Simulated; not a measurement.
**CHBrF2: trial inputs and their diagnosis**

3 inputs were typed for CHBrF2. Each is run as it stands; the log then has to tell whether the result can be used.

The runs use an electronic-structure code, Gaussian basis; the settings change from run to run.

### 1 The molecule

The structure was relaxed beforehand with PBE0-D4 in a triple-zeta def2 set.

SMILES `FC(F)Br`, 5 atoms, charge 0, spin multiplicity 1.

Atoms are counted from 1 here; the program's logs count them from 0.

Bond lengths: F1–C2 1.332 Å, C2–F3 1.332 Å, C2–Br4 1.937 Å, C2–H5 1.090 Å. Angles: F1–C2–F3 108.5°, F1–C2–Br4 109.7°, F1–C2–H5 110.3°, F3–C2–Br4 109.7°, F3–C2–H5 110.3°, Br4–C2–H5 108.2°.

### 2 Attempt 1

Contents of in.yaml:

```yaml
crystal:
  periodic: [false, false, false]
  atoms:
    - {symbol: F, position_ang: [0.386717, -1.330413, 2.690814]}
    - {symbol: C, position_ang: [0.357494, 0.015038, 0.041626]}
    - {symbol: F, position_ang: [1.468216, -1.634897, -2.003069]}
    - {symbol: Br, position_ang: [-3.648370, 0.904718, -1.049918]}
    - {symbol: H, position_ang: [1.519316, 2.040510, 0.329748]}
basis:
  gaussian: {orbitals: def2-mTZVP}
hamiltonian: {xc: {name: revPBE}}
```

Run with:

```bash
$ dft run in.yaml --threads 4 --pin off --events-out ev --progress --plain --max-ram 10444MiB
```

The log of the run:

```text
Functional definition: revPBE
  name "revPBE"
  cite "Zhang & Yang, Phys. Rev. Lett. 80, 890 (1998) doi:10.1103/PhysRevLett.80.890"
  cite "Perdew, Burke & Ernzerhof, Phys. Rev. Lett. 77, 3865 (1996) doi:10.1103/PhysRevLett.77.3865"
  parameter kappa = 1.245
  parameter beta = 0.06672455060314922
  exchange = pbe_x(kappa = kappa, mu = beta*pi^2/3)
  correlation = pbe_c(beta = beta)
880 factors; their error is unknown
mean field evaluation 1: about -76475.1926 eV, gradient 8.5e1 eV
mean field evaluation 2: about -75613.2914 eV, gradient 4.0e2 eV
mean field evaluation 4: about -76131.5365 eV, gradient 2.1e2 eV
mean field evaluation 8: about -76510.6940 eV, gradient 1.4e0 eV
mean field evaluation 16: about -76510.7623 eV, gradient 3.7e-4 eV
mean field evaluation 32: about -76484.7690 eV, gradient 8.0e1 eV
mean field evaluation 64: about -76510.1687 eV, gradient 1.1e1 eV
mean field evaluation 96: about -76508.7646 eV, gradient 3.0e1 eV
mean field evaluation 128: about -76510.1802 eV, gradient 1.0e1 eV
mean field evaluation 160: about -76510.7230 eV, gradient 7.9e-1 eV
mean field evaluation 192: about -76510.6724 eV, gradient 1.3e0 eV
mean field -76510.76234160 eV, -2811.7186551963 hartree, gradient 4.9e-6 eV, S^2 0.000000; 9 other end points of the search recorded, 0 dependent functions left out
reference -76510.76238820 eV, -2811.7186569090 hartree; 30, 30 occupied and 66, 66 virtual orbitals, 880 factors
Total energy: -76510.76238820 eV, -2811.7186569090 hartree
```

It took 6 s on 4 threads of Arm Neoverse V1, shared host.

**Diagnosis.** It ended without an error, which proves nothing about the input. The geometry is stretched to more than twice its size. The shortest distance is 2.35 Å (C2–H5), against 1.09 Å in the relaxed molecule. Its coordinates are also moved off the relaxed structure. Its energy is no property of the relaxed molecule. Cure: use the relaxed coordinates.

### 3 Attempt 2

Contents of in.yaml:

```yaml
crystal:
  periodic: [false, false, false]
  atoms:
    - {symbol: F, position_ang: [0.493610, -1.059310, 2.274270]}
    - {symbol: C, position_ang: [0.031210, -0.094304, 0.067141]}
    - {symbol: F, position_ang: [1.101094, -1.466110, -1.653386]}
    - {symbol: Br, position_ang: [-3.309847, 0.617708, -0.969776]}
    - {symbol: H, position_ang: [1.186541, 1.637373, 0.275928]}
basis:
  gaussian: {orbitals: def2-mTZVP, fitting: {mean_field: cc-pVTZ-jkfit}}
hamiltonian: {xc: {name: HF}}
correlation: {method: rpa}
scf: {lower_state_search: full}
```

The command is unchanged.

The log of the run:

```text
Functional definition: HF
  name "HF"
  cite "Fock, Z. Phys. 61, 126 (1930) doi:10.1007/BF01340294"
  parent pbe
  exchange = exact_x
  correlation = 0
474 factors; integrals over basis functions are off by at most 2.1e-1 eV
mean field evaluation 1: about -76417.9396 eV, gradient 6.5e1 eV
mean field evaluation 2: about -76173.8256 eV, gradient 2.2e2 eV
mean field evaluation 4: about -76430.9534 eV, gradient 4.3e1 eV
mean field evaluation 8: about -76437.2629 eV, gradient 2.3e0 eV
mean field evaluation 16: about -76437.5337 eV, gradient 4.9e-1 eV
mean field evaluation 32: about -76436.7974 eV, gradient 9.4e0 eV
mean field evaluation 64: about -76434.2784 eV, gradient 9.8e0 eV
mean field evaluation 96: about -76429.0859 eV, gradient 1.9e1 eV
mean field evaluation 128: about -76386.4734 eV, gradient 1.3e2 eV
mean field -76437.58370474 eV, -2809.0293898940 hartree, gradient 2.6e-6 eV, S^2 0.000000; 11 other end points of the search recorded, 0 dependent functions left out; unrestricted orbitals would lower it
mean field evaluation 160: about -76447.8606 eV, gradient 6.1e-1 eV
unrestricted determinant -76447.92750715 eV, -2809.4095176212 hartree, S^2 2.7754
12 core orbitals not correlated: weight in the atoms' cores, before any rotation towards them, 1.000 or more for the frozen orbitals, at most 0.000 for the correlated occupied ones
reference -76437.58370474 eV, -2809.0293898940 hartree; 18, 18 occupied and 66, 66 virtual orbitals, 474 factors
Total energy: -76462.34003540 eV, -2809.9391682655 hartree
```

Run time: 6 s. Hardware: 4 threads of Arm Neoverse V1, shared host.

What is wrong: It ended without an error, which proves nothing about the input. The coordinates are in bohr but typed as ångström. The shortest distance is 2.09 Å (C2–H5), against 1.09 Å in the relaxed molecule. Its energy is no property of the relaxed molecule. To mend it, take the coordinates from the file in ångström.

### 4 Attempt 3

Contents of in.yaml:

```yaml
crystal:
  periodic: [false, false, false]
  atoms:
    - {symbol: F, position_ang: [0.184843, -0.638789, 1.192701]}
    - {symbol: C, position_ang: [0.151785, 0.004514, 0.026641]}
    - {symbol: F, position_ang: [0.717377, -0.768461, -0.899232]}
    - {symbol: Br, position_ang: [-1.685534, 0.375154, -0.464051]}
    - {symbol: H, position_ang: [0.681530, 0.953982, 0.102642]}
basis:
  gaussian: {orbitals: aug-cc-pVDZ, fitting: {mean_field: def2-universal-jkfit}, final_grid: {core_spheres: 20, valence_spheres: 16, degree: 47}}
hamiltonian: {xc: {name: HF}}
correlation: {method: mp2, frozen_orbitals: {F: 9}}
output: {forces: true}
```

Launched as before.

The log of the run:

```text
Functional definition: HF
  name "HF"
  cite "Fock, Z. Phys. 61, 126 (1930) doi:10.1007/BF01340294"
  parent pbe
  exchange = exact_x
  correlation = 0
Error: "frozen_orbitals" has no count for C
```

Wall time 0.05 s (4 threads of Arm Neoverse V1, shared host).

What is wrong: The program refused the input. Frozen orbitals are typed for one element alone, and the program wants a count for each. Fix: leave frozen_orbitals out, or give every element a count that its core really has.

### 5 Summary

```tsv
attempt	level	ended	cause	time
1	revPBE/def2-mTZVP	converged	the geometry is stretched to more than twice its size	6 s
2	RPA/def2-mTZVP	converged	the coordinates are in bohr but typed as ångström	6 s
3	MP2/aug-cc-pVDZ	refused	frozen orbitals are typed for one element alone, and the program wants a count for each	0.05 s
```

2 converged, 1 refused. A refusal costs next to no computing time. The dangerous case is the input that converges on a wrong geometry, charge, spin, basis or grid: often only a look at the input shows it.
